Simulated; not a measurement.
# Ba: a two-dimensional strain map

Aim: for Ba, strain the cell in the xy plane and along z independently.

Program: an electronic-structure code. Level of theory: DFT PBEsol, scalar-relativistic, plane waves, PAW. These are calculated values, not measurements.

## Step 1: Starting point

It takes space group Pm-3m (No. 221, cubic). The conventional cell has a = 3.918 Å, b = 3.918 Å, c = 3.918 Å, α = 90.00°, β = 90.00°, γ = 90.00°. Around Ba (site symmetry m-3m) lie 6 Ba at 3.92 Å.

As a file:

```cif
data_structure
_symmetry_space_group_name_H-M 'Pm-3m'
_symmetry_Int_Tables_number 221
_cell_length_a 3.9177
_cell_length_b 3.9177
_cell_length_c 3.9177
_cell_angle_alpha 90.000
_cell_angle_beta 90.000
_cell_angle_gamma 90.000
_cell_volume 60.13
loop_
_atom_site_label
_atom_site_type_symbol
_atom_site_symmetry_multiplicity
_atom_site_Wyckoff_symbol
_atom_site_fract_x
_atom_site_fract_y
_atom_site_fract_z
_atom_site_occupancy
Ba1 Ba 1 a 0.00000 0.00000 0.00000 1
```

Source of the structure: the Materials Project (structure only).

## Step 2: A first look at the start

File input.yaml:

```yaml
crystal:
  lattice:
    - [3.9177175405, 0.0, 0.0]
    - [0.0, 3.9177175405, 0.0]
    - [0.0, 0.0, 3.9177175405]
  atoms:
    - { symbol: Ba, position: [0.0, 0.0, 0.0] }
basis:
  ecutwfc: 420
kpoints:
  mp_grid: { grid: [6, 6, 6] }
hamiltonian:
  xc: pbesol
scf:
  occupations: { method: gaussian, width: 0.1 }
output:
  forces: true
  stress: true
  eigenvalues: true
```

Output, shortened:

```text
[...]
SCF converged after 6 iterations
Free energy (F): -5862.303113 eV
[...]
E sigma→0 (E₀):  -5862.300372 eV
Entropy (-TS):   -0.005481 eV (-5.481 meV/atom)
Fermi energy:    6.097848 eV
[...]
--- Forces (eV/Å), atoms counted from 1 ---
  atom   1  Ba     0.00000000    -0.00000000    -0.00000000
[...]
--- Stress (GPa, compression-positive) ---
       -0.708316       0.000000       0.000000
        0.000000      -0.708316       0.000000
        0.000000       0.000000      -0.708316
  P = ⅓ Tr σ = -0.7083 GPa (-7.083 kbar)
--- Band table (eV; the first three rows and the last of 20) ---
  k-point 0: bands = ["-23.0674", "-7.8555", "-7.8555", "-7.8555", "3.4009", "6.0137", "6.0137", "11.0375", "11.0375"]
[...]
```

Run time: 0.6 s. Hardware: 1 thread of an x86-64 CPU, shared host; peak memory 0.35 GiB.

No relaxation comes first: the listed cell is the starting point.

## Step 3: Zero of the scan

input.yaml, as its differences from that of step 2:

```diff
@@ -10,3 +10,3 @@
 kpoints:
-  mp_grid: { grid: [6, 6, 6] }
+  mp_grid: { grid: [12, 12, 12] }
 hamiltonian:
@@ -14,3 +14,3 @@
 scf:
-  occupations: { method: gaussian, width: 0.1 }
+  occupations: { method: gaussian, width: 0.15 }
 output:
```

Output, shortened:

```text
Warning: RAYON_NUM_THREADS=1 ignored (pool sized by the plan → 1); use --threads N
[...]
Pseudopotentials: kind: paw
Pseudopotential: Ba, paw, valence charge 10, recommended cutoff 420 eV (normal), Ba.paw
Functional definition: PBEsol
[...]
Crystal: 1 atoms, lattice volume = 60.131 Å³
Basis set: ecut = 420 eV, 1189 PW (Γ), exchange–correlation on 54×54×54 points (8 copies of the dense FFT grid, shifted against one another)
Bands: 9, of which v1, the nominal top of the filled ones, is band 5 counted from 1 (4 counted from 0)
Symmetry: 48 space group operations
Space group: Pm-3m (ITA 221), of the structure as read, at distance tolerance 3.9e-5 Å
k-points: 84 of 1728
[...]
SCF iter   1: F=—  HF=-5862.313580 eV  |F-HF|=—  |Δ(HF+E_count)|=         —  Δρ=1.74e-3  dr2=3.69e-3  ethr=1.77e-3  ⟨swp⟩=7.1  Hψ=7033  notcnv=0
[...]
SCF iter   7: F=-5862.312689 eV  HF=-5862.312689 eV  |F-HF|=1.29e-8  |Δ(HF+E_count)|=   2.95e-7  Δρ=4.33e-6  dr2=1.78e-8  ethr=1.00e-9  ⟨swp⟩=4.0  Hψ=3824  notcnv=0
[...]
SCF converged after 7 iterations
Free energy (F): -5862.312689 eV
[...]
E sigma→0 (E₀):  -5862.309257 eV
Entropy (-TS):   -0.006865 eV (-6.865 meV/atom)
Fermi energy:    5.995555 eV
[...]
--- Forces (eV/Å), atoms counted from 1 ---
  atom   1  Ba    -0.00000000    -0.00000000     0.00000000
[...]
--- Stress (GPa, compression-positive) ---
       -0.573063       0.000000      -0.000000
        0.000000      -0.573063       0.000000
        0.000000       0.000000      -0.573063
  P = ⅓ Tr σ = -0.5731 GPa (-5.731 kbar)
--- Band table (eV; the first three rows and the last of 84) ---
  k-point 0: bands = ["-23.0895", "-7.8762", "-7.8762", "-7.8762", "3.4004", "6.0050", "6.0050", "11.0226", "11.0226"]
[...]
```

Run time: 1.8 s. Hardware: 1 thread of an x86-64 CPU, shared host; peak memory 0.4 GiB.

Reference values: F = -5862.3127 eV; pressure -0.57 GPa; largest force 0.000 eV/Å; gap on the mesh none (metal).

## Step 4: The scan: a two-dimensional strain map

The cell is strained by p along both x and y and by q along z, with fractional coordinates fixed.

## Step 5: At p = -0.030, q = -0.030

input.yaml, as its differences from that of step 3:

```diff
@@ -2,5 +2,5 @@
   lattice:
-    - [3.9177175405, 0.0, 0.0]
-    - [0.0, 3.9177175405, 0.0]
-    - [0.0, 0.0, 3.9177175405]
+    - [3.8001860143, 0.0, 0.0]
+    - [0.0, 3.8001860143, 0.0]
+    - [0.0, 0.0, 3.8001860143]
   atoms:
```

Output, shortened:

```text
Warning: RAYON_NUM_THREADS=1 ignored (pool sized by the plan → 1); use --threads N
[...]
[... 3 set-up lines as earlier in the session ...]
[...]
Crystal: 1 atoms, lattice volume = 54.880 Å³
Basis set: ecut = 420 eV, 1045 PW (Γ), exchange–correlation on 54×54×54 points (8 copies of the dense FFT grid, shifted against one another)
Bands: 9, of which v1, the nominal top of the filled ones, is band 5 counted from 1 (4 counted from 0)
[... 1 set-up line as earlier in the session ...]
Space group: Pm-3m (ITA 221), of the structure as read, at distance tolerance 3.8e-5 Å
k-points: 84 of 1728
[...]
SCF iter   1: F=—  HF=-5862.322028 eV  |F-HF|=—  |Δ(HF+E_count)|=         —  Δρ=1.92e-3  dr2=3.66e-3  ethr=1.77e-3  ⟨swp⟩=7.2  Hψ=7074  notcnv=0
[...]
SCF iter   7: F=-5862.321481 eV  HF=-5862.321481 eV  |F-HF|=5.88e-9  |Δ(HF+E_count)|=   9.27e-8  Δρ=3.18e-6  dr2=8.54e-9  ethr=1.00e-9  ⟨swp⟩=6.0  Hψ=4538  notcnv=0
[...]
SCF converged after 7 iterations
Free energy (F): -5862.321481 eV
[...]
E sigma→0 (E₀):  -5862.317895 eV
Entropy (-TS):   -0.007170 eV (-7.170 meV/atom)
Fermi energy:    6.723817 eV
[...]
--- Forces (eV/Å), atoms counted from 1 ---
  atom   1  Ba     0.00000000    -0.00000000     0.00000000
[...]
--- Stress (GPa, compression-positive) ---
        0.074791       0.000000       0.000000
        0.000000       0.074791       0.000000
        0.000000       0.000000       0.074791
  P = ⅓ Tr σ = 0.0748 GPa (0.748 kbar)
--- Band table (eV; the first three rows and the last of 84) ---
  k-point 0: bands = ["-22.2611", "-6.9472", "-6.9472", "-6.9472", "4.1332", "6.6768", "6.6768", "12.2278", "12.2278"]
[...]
```

Wall time 1.7 s (1 thread of an x86-64 CPU, shared host); peak memory 0.39 GiB.

## Step 6: Point p = -0.030, q = 0.000

input.yaml, as its differences from that of step 5:

```diff
@@ -4,3 +4,3 @@
     - [0.0, 3.8001860143, 0.0]
-    - [0.0, 0.0, 3.8001860143]
+    - [0.0, 0.0, 3.9177175405]
   atoms:
```

Output, shortened:

```text
Warning: RAYON_NUM_THREADS=1 ignored (pool sized by the plan → 1); use --threads N
[...]
[... 3 set-up lines as earlier in the session ...]
[...]
Crystal: 1 atoms, lattice volume = 56.577 Å³
Basis set: ecut = 420 eV, 1093 PW (Γ), exchange–correlation on 54×54×54 points (8 copies of the dense FFT grid, shifted against one another)
Bands: 9, of which v1, the nominal top of the filled ones, is band 5 counted from 1 (4 counted from 0)
Symmetry: 16 space group operations
Space group: P4/mmm (ITA 123), of the structure as read, at distance tolerance 3.8e-5 Å
k-points: 196 of 1728
[...]
SCF iter   1: F=—  HF=-5862.318304 eV  |F-HF|=—  |Δ(HF+E_count)|=         —  Δρ=1.87e-3  dr2=3.71e-3  ethr=1.77e-3  ⟨swp⟩=7.1  Hψ=16429  notcnv=0
[...]
SCF iter   7: F=-5862.317604 eV  HF=-5862.317604 eV  |F-HF|=4.44e-8  |Δ(HF+E_count)|=   2.38e-7  Δρ=8.94e-6  dr2=6.65e-8  ethr=1.00e-9  ⟨swp⟩=3.4  Hψ=8308  notcnv=0
[...]
SCF converged after 7 iterations
Free energy (F): -5862.317604 eV
[...]
E sigma→0 (E₀):  -5862.314152 eV
Entropy (-TS):   -0.006904 eV (-6.904 meV/atom)
Fermi energy:    6.472866 eV
[...]
--- Forces (eV/Å), atoms counted from 1 ---
  atom   1  Ba    -0.00000000    -0.00000000     0.00000000
[...]
--- Stress (GPa, compression-positive) ---
        0.163230       0.000000       0.000000
        0.000000       0.163230       0.000000
        0.000000       0.000000      -0.786821
  P = ⅓ Tr σ = -0.1535 GPa (-1.535 kbar)
--- Band table (eV; the first three rows and the last of 196) ---
  k-point 0: bands = ["-22.5444", "-7.3277", "-7.2328", "-7.2328", "3.8808", "6.4387", "6.4482", "11.7462", "11.7462"]
[...]
```

Run time: 3.7 s. Hardware: 1 thread of an x86-64 CPU, shared host; peak memory 0.45 GiB.

## Step 7: Point p = -0.030, q = 0.030

input.yaml, as its differences from that of step 6:

```diff
@@ -4,3 +4,3 @@
     - [0.0, 3.8001860143, 0.0]
-    - [0.0, 0.0, 3.9177175405]
+    - [0.0, 0.0, 4.0352490667]
   atoms:
```

Output, shortened:

```text
[...]
SCF converged after 7 iterations
Free energy (F): -5862.305214 eV
[...]
E sigma→0 (E₀):  -5862.301694 eV
Entropy (-TS):   -0.007042 eV (-7.042 meV/atom)
Fermi energy:    6.235095 eV
[...]
--- Forces (eV/Å), atoms counted from 1 ---
  atom   1  Ba    -0.00000000    -0.00000000     0.00000000
[...]
--- Stress (GPa, compression-positive) ---
        0.251957       0.000000       0.000000
        0.000000       0.251957       0.000000
        0.000000       0.000000      -1.530524
  P = ⅓ Tr σ = -0.3422 GPa (-3.422 kbar)
--- Band table (eV; the first three rows and the last of 196) ---
  k-point 0: bands = ["-22.8181", "-7.6771", "-7.5069", "-7.5069", "3.6475", "6.2065", "6.2248", "11.3072", "11.3072"]
[...]
```

It took 4.8 s on 1 thread of an x86-64 CPU, shared host; peak memory 0.46 GiB.

## Step 8: At p = 0.000, q = -0.030

input.yaml, as its differences from that of step 7:

```diff
@@ -2,5 +2,5 @@
   lattice:
-    - [3.8001860143, 0.0, 0.0]
-    - [0.0, 3.8001860143, 0.0]
-    - [0.0, 0.0, 4.0352490667]
+    - [3.9177175405, 0.0, 0.0]
+    - [0.0, 3.9177175405, 0.0]
+    - [0.0, 0.0, 3.8001860143]
   atoms:
```

Output, shortened:

```text
[...]
SCF converged after 7 iterations
Free energy (F): -5862.314606 eV
[...]
E sigma→0 (E₀):  -5862.311194 eV
Entropy (-TS):   -0.006823 eV (-6.823 meV/atom)
Fermi energy:    6.226605 eV
[...]
--- Forces (eV/Å), atoms counted from 1 ---
  atom   1  Ba    -0.00000000     0.00000000     0.00000000
[...]
--- Stress (GPa, compression-positive) ---
       -0.688601       0.000000       0.000000
        0.000000      -0.688601       0.000000
        0.000000       0.000000       0.259519
  P = ⅓ Tr σ = -0.3726 GPa (-3.726 kbar)
--- Band table (eV; the first three rows and the last of 196) ---
  k-point 0: bands = ["-22.8205", "-7.6055", "-7.6055", "-7.5110", "3.6367", "6.2136", "6.2259", "11.2680", "11.4922"]
[...]
```

It took 3.7 s on 1 thread of an x86-64 CPU, shared host; peak memory 0.44 GiB.

## Step 9: At p = 0.000, q = 0.030

input.yaml, as its differences from that of step 8:

```diff
@@ -4,3 +4,3 @@
     - [0.0, 3.9177175405, 0.0]
-    - [0.0, 0.0, 3.8001860143]
+    - [0.0, 0.0, 4.0352490667]
   atoms:
```

Output, shortened:

```text
Warning: RAYON_NUM_THREADS=1 ignored (pool sized by the plan → 1); use --threads N
[...]
[... 3 set-up lines as earlier in the session ...]
[...]
Crystal: 1 atoms, lattice volume = 61.935 Å³
Basis set: ecut = 420 eV, 1221 PW (Γ), exchange–correlation on 54×54×54 points (8 copies of the dense FFT grid, shifted against one another)
Bands: 9, of which v1, the nominal top of the filled ones, is band 5 counted from 1 (4 counted from 0)
[... 1 set-up line as earlier in the session ...]
Space group: P4/mmm (ITA 123), of the structure as read, at distance tolerance 4.0e-5 Å
k-points: 196 of 1728
[...]
SCF iter   1: F=—  HF=-5862.303108 eV  |F-HF|=—  |Δ(HF+E_count)|=         —  Δρ=1.70e-3  dr2=3.62e-3  ethr=1.77e-3  ⟨swp⟩=7.2  Hψ=16543  notcnv=0
[...]
SCF iter   7: F=-5862.302233 eV  HF=-5862.302233 eV  |F-HF|=3.18e-8  |Δ(HF+E_count)|=   2.09e-7  Δρ=7.48e-6  dr2=4.82e-8  ethr=1.00e-9  ⟨swp⟩=6.4  Hψ=10881  notcnv=0
[...]
SCF converged after 7 iterations
Free energy (F): -5862.302233 eV
[...]
E sigma→0 (E₀):  -5862.298674 eV
Entropy (-TS):   -0.007118 eV (-7.118 meV/atom)
Fermi energy:    5.771697 eV
[...]
--- Forces (eV/Å), atoms counted from 1 ---
  atom   1  Ba    -0.00000000     0.00000000     0.00000000
[...]
--- Stress (GPa, compression-positive) ---
       -0.479123       0.000000       0.000000
        0.000000      -0.479123       0.000000
        0.000000       0.000000      -1.262136
  P = ⅓ Tr σ = -0.7401 GPa (-7.401 kbar)
--- Band table (eV; the first three rows and the last of 196) ---
  k-point 0: bands = ["-23.3492", "-8.2114", "-8.1359", "-8.1359", "3.1821", "5.7900", "5.8006", "10.5948", "10.5948"]
[...]
```

It took 3.9 s on 1 thread of an x86-64 CPU, shared host; peak memory 0.45 GiB.

## Step 10: p = 0.030, q = -0.030

input.yaml, as its differences from that of step 9:

```diff
@@ -2,5 +2,5 @@
   lattice:
-    - [3.9177175405, 0.0, 0.0]
-    - [0.0, 3.9177175405, 0.0]
-    - [0.0, 0.0, 4.0352490667]
+    - [4.0352490667, 0.0, 0.0]
+    - [0.0, 4.0352490667, 0.0]
+    - [0.0, 0.0, 3.8001860143]
   atoms:
```

Output, shortened:

```text
[...]
SCF converged after 7 iterations
Free energy (F): -5862.291991 eV
[...]
E sigma→0 (E₀):  -5862.288062 eV
Entropy (-TS):   -0.007858 eV (-7.858 meV/atom)
Fermi energy:    5.763979 eV
[...]
--- Forces (eV/Å), atoms counted from 1 ---
  atom   1  Ba    -0.00000000     0.00000000     0.00000000
[...]
--- Stress (GPa, compression-positive) ---
       -1.321570       0.000000       0.000000
        0.000000      -1.321570       0.000000
        0.000000       0.000000       0.480821
  P = ⅓ Tr σ = -0.7208 GPa (-7.208 kbar)
--- Band table (eV; the first three rows and the last of 196) ---
  k-point 0: bands = ["-23.3467", "-8.2068", "-8.2068", "-8.0385", "3.1925", "5.7756", "5.8070", "10.4002", "10.8230"]
[...]
```

It took 3.9 s on 1 thread of an x86-64 CPU, shared host; peak memory 0.46 GiB.

## Step 11: Point p = 0.030, q = 0.000

input.yaml, as its differences from that of step 10:

```diff
@@ -4,3 +4,3 @@
     - [0.0, 4.0352490667, 0.0]
-    - [0.0, 0.0, 3.8001860143]
+    - [0.0, 0.0, 3.9177175405]
   atoms:
```

Output, shortened:

```text
[...]
SCF converged after 7 iterations
Free energy (F): -5862.292557 eV
[...]
E sigma→0 (E₀):  -5862.288656 eV
Entropy (-TS):   -0.007802 eV (-7.802 meV/atom)
Fermi energy:    5.554537 eV
[...]
--- Forces (eV/Å), atoms counted from 1 ---
  atom   1  Ba    -0.00000000    -0.00000000     0.00000000
[...]
--- Stress (GPa, compression-positive) ---
       -1.162257       0.000000       0.000000
        0.000000      -1.162257       0.000000
        0.000000       0.000000      -0.360267
  P = ⅓ Tr σ = -0.8949 GPa (-8.949 kbar)
--- Band table (eV; the first three rows and the last of 196) ---
  k-point 0: bands = ["-23.6029", "-8.4645", "-8.4645", "-8.3895", "2.9706", "5.5866", "5.6010", "10.1700", "10.3642"]
[...]
```

Wall time 4.2 s (1 thread of an x86-64 CPU, shared host); peak memory 0.47 GiB.

## Step 12: At p = 0.030, q = 0.030

input.yaml, as its differences from that of step 11:

```diff
@@ -4,3 +4,3 @@
     - [0.0, 4.0352490667, 0.0]
-    - [0.0, 0.0, 3.9177175405]
+    - [0.0, 0.0, 4.0352490667]
   atoms:
```

Output, shortened:

```text
[...]
SCF converged after 6 iterations
Free energy (F): -5862.284046 eV
[...]
E sigma→0 (E₀):  -5862.279826 eV
Entropy (-TS):   -0.008441 eV (-8.441 meV/atom)
Fermi energy:    5.349118 eV
[...]
--- Forces (eV/Å), atoms counted from 1 ---
  atom   1  Ba     0.00000000     0.00000000    -0.00000000
[...]
--- Stress (GPa, compression-positive) ---
       -1.035520      -0.000000      -0.000000
        0.000000      -1.035520       0.000000
        0.000000       0.000000      -1.035520
  P = ⅓ Tr σ = -1.0355 GPa (-10.355 kbar)
--- Band table (eV; the first three rows and the last of 84) ---
  k-point 0: bands = ["-23.8507", "-8.7119", "-8.7119", "-8.7119", "2.7656", "5.4001", "5.4001", "9.9465", "9.9465"]
[...]
```

Run time: 1.8 s. Hardware: 1 thread of an x86-64 CPU, shared host; peak memory 0.4 GiB.

## Step 13: At p = -0.030, q = -0.015

input.yaml, as its differences from that of step 12:

```diff
@@ -2,5 +2,5 @@
   lattice:
-    - [4.0352490667, 0.0, 0.0]
-    - [0.0, 4.0352490667, 0.0]
-    - [0.0, 0.0, 4.0352490667]
+    - [3.8001860143, 0.0, 0.0]
+    - [0.0, 3.8001860143, 0.0]
+    - [0.0, 0.0, 3.8589517774]
   atoms:
```

Output, shortened:

```text
Warning: RAYON_NUM_THREADS=1 ignored (pool sized by the plan → 1); use --threads N
[...]
[... 3 set-up lines as earlier in the session ...]
[...]
Crystal: 1 atoms, lattice volume = 55.729 Å³
Basis set: ecut = 420 eV, 1069 PW (Γ), exchange–correlation on 54×54×54 points (8 copies of the dense FFT grid, shifted against one another)
Bands: 9, of which v1, the nominal top of the filled ones, is band 5 counted from 1 (4 counted from 0)
[... 2 set-up lines as earlier in the session ...]
k-points: 196 of 1728
[...]
SCF iter   1: F=—  HF=-5862.321343 eV  |F-HF|=—  |Δ(HF+E_count)|=         —  Δρ=1.89e-3  dr2=3.67e-3  ethr=1.77e-3  ⟨swp⟩=7.1  Hψ=16433  notcnv=0
[...]
SCF iter   7: F=-5862.320681 eV  HF=-5862.320681 eV  |F-HF|=3.56e-8  |Δ(HF+E_count)|=   2.28e-7  Δρ=7.89e-6  dr2=5.24e-8  ethr=1.00e-9  ⟨swp⟩=6.3  Hψ=10985  notcnv=0
[...]
SCF converged after 7 iterations
Free energy (F): -5862.320681 eV
[...]
E sigma→0 (E₀):  -5862.317149 eV
Entropy (-TS):   -0.007064 eV (-7.064 meV/atom)
Fermi energy:    6.596540 eV
[...]
--- Forces (eV/Å), atoms counted from 1 ---
  atom   1  Ba    -0.00000000    -0.00000000     0.00000000
[...]
--- Stress (GPa, compression-positive) ---
        0.118316       0.000000       0.000000
        0.000000       0.118316       0.000000
        0.000000       0.000000      -0.371065
  P = ⅓ Tr σ = -0.0448 GPa (-0.448 kbar)
--- Band table (eV; the first three rows and the last of 196) ---
  k-point 0: bands = ["-22.4038", "-7.1416", "-7.0913", "-7.0913", "4.0045", "6.5571", "6.5618", "11.9813", "11.9814"]
[...]
```

It took 3.4 s on 1 thread of an x86-64 CPU, shared host; peak memory 0.44 GiB.

## Step 14: At p = -0.030, q = 0.015

input.yaml, as its differences from that of step 13:

```diff
@@ -4,3 +4,3 @@
     - [0.0, 3.8001860143, 0.0]
-    - [0.0, 0.0, 3.8589517774]
+    - [0.0, 0.0, 3.9764833036]
   atoms:
```

Output, shortened:

```text
[...]
SCF converged after 7 iterations
Free energy (F): -5862.312395 eV
[...]
E sigma→0 (E₀):  -5862.308966 eV
Entropy (-TS):   -0.006858 eV (-6.858 meV/atom)
Fermi energy:    6.352724 eV
[...]
--- Forces (eV/Å), atoms counted from 1 ---
  atom   1  Ba     0.00000000    -0.00000000     0.00000000
[...]
--- Stress (GPa, compression-positive) ---
        0.208586      -0.000000      -0.000000
       -0.000000       0.208586      -0.000000
       -0.000000      -0.000000      -1.175061
  P = ⅓ Tr σ = -0.2526 GPa (-2.526 kbar)
--- Band table (eV; the first three rows and the last of 196) ---
  k-point 0: bands = ["-22.6825", "-7.5060", "-7.3713", "-7.3713", "3.7619", "6.3218", "6.3359", "11.5218", "11.5218"]
[...]
```

It took 3.4 s on 1 thread of an x86-64 CPU, shared host; peak memory 0.45 GiB.

## Step 15: p = -0.015, q = -0.030

input.yaml, as its differences from that of step 14:

```diff
@@ -2,5 +2,5 @@
   lattice:
-    - [3.8001860143, 0.0, 0.0]
-    - [0.0, 3.8001860143, 0.0]
-    - [0.0, 0.0, 3.9764833036]
+    - [3.8589517774, 0.0, 0.0]
+    - [0.0, 3.8589517774, 0.0]
+    - [0.0, 0.0, 3.8001860143]
   atoms:
```

Output, shortened:

```text
[...]
SCF converged after 7 iterations
Free energy (F): -5862.320115 eV
[...]
E sigma→0 (E₀):  -5862.316616 eV
Entropy (-TS):   -0.006998 eV (-6.998 meV/atom)
Fermi energy:    6.470738 eV
[...]
--- Forces (eV/Å), atoms counted from 1 ---
  atom   1  Ba     0.00000000    -0.00000000     0.00000000
[...]
--- Stress (GPa, compression-positive) ---
       -0.322934      -0.000000      -0.000000
       -0.000000      -0.322934      -0.000000
       -0.000000      -0.000000       0.162170
  P = ⅓ Tr σ = -0.1612 GPa (-1.612 kbar)
--- Band table (eV; the first three rows and the last of 196) ---
  k-point 0: bands = ["-22.5448", "-7.2838", "-7.2838", "-7.2336", "3.8779", "6.4419", "6.4472", "11.7357", "11.8513"]
[...]
```

Run time: 3.4 s. Hardware: 1 thread of an x86-64 CPU, shared host; peak memory 0.45 GiB.

## Step 16: p = -0.015, q = 0.000

input.yaml, as its differences from that of step 15:

```diff
@@ -4,3 +4,3 @@
     - [0.0, 3.8589517774, 0.0]
-    - [0.0, 0.0, 3.8001860143]
+    - [0.0, 0.0, 3.9177175405]
   atoms:
```

Output, shortened:

```text
[...]
SCF converged after 7 iterations
Free energy (F): -5862.317198 eV
[...]
E sigma→0 (E₀):  -5862.313758 eV
Entropy (-TS):   -0.006880 eV (-6.880 meV/atom)
Fermi energy:    6.228101 eV
[...]
--- Forces (eV/Å), atoms counted from 1 ---
  atom   1  Ba    -0.00000000     0.00000000     0.00000000
[...]
--- Stress (GPa, compression-positive) ---
       -0.227252       0.000000       0.000000
        0.000000      -0.227252       0.000000
        0.000000       0.000000      -0.673596
  P = ⅓ Tr σ = -0.3760 GPa (-3.760 kbar)
--- Band table (eV; the first three rows and the last of 196) ---
  k-point 0: bands = ["-22.8208", "-7.6064", "-7.5617", "-7.5617", "3.6338", "6.2182", "6.2233", "11.3758", "11.3758"]
[...]
```

It took 4.9 s on 1 thread of an x86-64 CPU, shared host; peak memory 0.45 GiB.

## Step 17: Point p = -0.015, q = 0.030

input.yaml, as its differences from that of step 16:

```diff
@@ -4,3 +4,3 @@
     - [0.0, 3.8589517774, 0.0]
-    - [0.0, 0.0, 3.9177175405]
+    - [0.0, 0.0, 4.0352490667]
   atoms:
```

Output, shortened:

```text
[...]
SCF converged after 7 iterations
Free energy (F): -5862.305822 eV
[...]
E sigma→0 (E₀):  -5862.302356 eV
Entropy (-TS):   -0.006932 eV (-6.932 meV/atom)
Fermi energy:    5.997255 eV
[...]
--- Forces (eV/Å), atoms counted from 1 ---
  atom   1  Ba    -0.00000000     0.00000000     0.00000000
[...]
--- Stress (GPa, compression-positive) ---
       -0.136459       0.000000       0.000000
        0.000000      -0.136459       0.000000
        0.000000       0.000000      -1.389760
  P = ⅓ Tr σ = -0.5542 GPa (-5.542 kbar)
--- Band table (eV; the first three rows and the last of 196) ---
  k-point 0: bands = ["-23.0873", "-7.9485", "-7.8284", "-7.8284", "3.4082", "5.9948", "6.0095", "10.9425", "10.9425"]
[...]
```

It took 4.9 s on 1 thread of an x86-64 CPU, shared host; peak memory 0.46 GiB.

(Part 1 of 2 ends here.)
